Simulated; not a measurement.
# Ni3Se2: structure and electronic properties

Aim: for Ni3Se2, relax cell and atoms, see whether it has a gap, which orbitals make up the states near it and how charge is shared and compare with the cell as listed.

Program: an electronic-structure code. Level of theory: DFT PBEsol, scalar-relativistic, plane waves, PAW. These are calculated values, not measurements.

### Step 1. The system as given

The structure is trigonal, space group R32 (No. 155). Conventional cell: a = 6.015 Å, b = 6.015 Å, c = 7.286 Å, α = 90.00°, β = 90.00°, γ = 120.00°. Around Ni (site symmetry 2) lie 4 Se at 2.36 to 2.42 Å and 4 Ni at 2.58 to 2.60 Å. Se (site symmetry 3) is surrounded by 6 Ni at 2.36 to 2.42 Å.

As a file:

```cif
data_structure
_symmetry_space_group_name_H-M 'P 1'
_symmetry_Int_Tables_number 1
_cell_length_a 4.2375
_cell_length_b 4.2375
_cell_length_c 4.2375
_cell_angle_alpha 90.420
_cell_angle_beta 90.420
_cell_angle_gamma 90.420
_cell_volume 76.08
loop_
_atom_site_label
_atom_site_type_symbol
_atom_site_fract_x
_atom_site_fract_y
_atom_site_fract_z
_atom_site_occupancy
Ni1 Ni 0.00000 0.25000 0.75000 1
Ni2 Ni 0.75000 0.00000 0.25000 1
Ni3 Ni 0.25000 0.75000 0.00000 1
Se1 Se 0.26000 0.26000 0.26000 1
Se2 Se 0.74000 0.74000 0.74000 1
```

Source of the structure: the Crystallography Open Database.

### Step 2. Probe: one point at the start

Input file input.yaml:

```yaml
crystal:
  lattice:
    - [3.0073278106, 1.736281521, 2.4285233833]
    - [-3.0073278106, 1.736281521, 2.4285233833]
    - [0.0, -3.4725630419, 2.4285233833]
  atoms:
    - { symbol: Ni, position: [0.0, 0.25, 0.75], spin: 2.0 }
    - { symbol: Ni, position: [0.75, 0.0, 0.25], spin: 2.0 }
    - { symbol: Ni, position: [0.25, 0.75, 0.0], spin: 2.0 }
    - { symbol: Se, position: [0.26, 0.26, 0.26] }
    - { symbol: Se, position: [0.74, 0.74, 0.74] }
basis:
  ecutwfc: 420
kpoints:
  mp_grid: { grid: [6, 6, 6] }
hamiltonian:
  xc: pbesol
scf:
  occupations: { method: gaussian, width: 0.1 }
  lower_state_search: "off"
output:
  forces: true
  stress: true
  eigenvalues: true
  populations: true
magnetization:
  spin_polarized: true
```

Started as:

```bash
> dft run input.yaml --threads 1 --pin off --max-ram 2560MiB --backend cpu --events-out ev --progress --plain --runs-dir out
```

Log, cut to the lines that bear on the results:

```text
[...]
SCF converged after 15 iterations
Magnetization: 0.0000 μB (43.0000 up, 43.0000 down)
Absolute magnetization: 0.0000 μB (∫|ρ↑−ρ↓|, with the PAW one-centre terms)
Spin contamination: 0.0000 ħ² per cell (⟨S²⟩ above its minimum at these occupations)
Per-site moments (μB) at R_I (Å): [(4.807907443612939e-7, 0.9727593672864271), (4.807907438933151e-7, 0.972759367286427), (4.807907443861305e-7, 0.972759367286427), (-4.949980618707756e-8, 0.9727593672864271), (-4.949980641489623e-8, 0.972759367286427)]
Free energy (F): -28264.779917 eV
[...]
E sigma→0 (E₀):  -28264.775986 eV
Entropy (-TS):   -0.007862 eV (-1.572 meV/atom)
Fermi energy:    13.662755 eV
[...]
  atom   2  Ni     0.12998304     0.22513723    -0.00000000
  atom   3  Ni    -0.25996608    -0.00000000    -0.00000000
  atom   4  Se    -0.00000000    -0.00000000    -0.43353187
  atom   5  Se     0.00000000     0.00000000     0.43353187
[...]
--- Stress (GPa, compression-positive) ---
       -5.707749       0.000000      -0.000000
        0.000000      -5.707749      -0.000000
       -0.000000      -0.000000      -7.674150
  P = ⅓ Tr σ = -6.3632 GPa (-63.632 kbar)
--- Band table (eV; the first three rows and the last of 64) ---
[...]
--- Löwdin populations: 5 sites ---
  site symbol       q [e]    m [muB]
     0     Ni     17.5591     0.0000
     1     Ni     17.5591     0.0000
     2     Ni     17.5591     0.0000
     3     Se     16.2710    -0.0000
     4     Se     16.2710    -0.0000
  spilling = 0.009077 (of n_electrons = 86.000000)
```


By site:

```
atom  Löwdin electrons
 Ni1             17.56
 Ni2             17.56
 Ni3             17.56
 Se4             16.27
 Se5             16.27
```

The Löwdin counts miss 0.78 of the 86 electrons, which the atomic orbitals do not span, so they are no charges.

From the probe: pressure -6.4 GPa, largest force 0.43 eV/Å, gap on this mesh none (metal). The gap decides the next run's mesh: 12×12×12 points.

[end of part 1 of 3]

Wall-clock times with 5 atoms in the input: PBEsol single point (3 runs), 58 s to 7.4 min each; PBEsol relaxation, 5.9 min; PBEsol cell relaxation, 11 min. They ran on one thread of Arm Neoverse V1. This isn't a like-for-like benchmark. The hosts were shared, and the program was a development build.
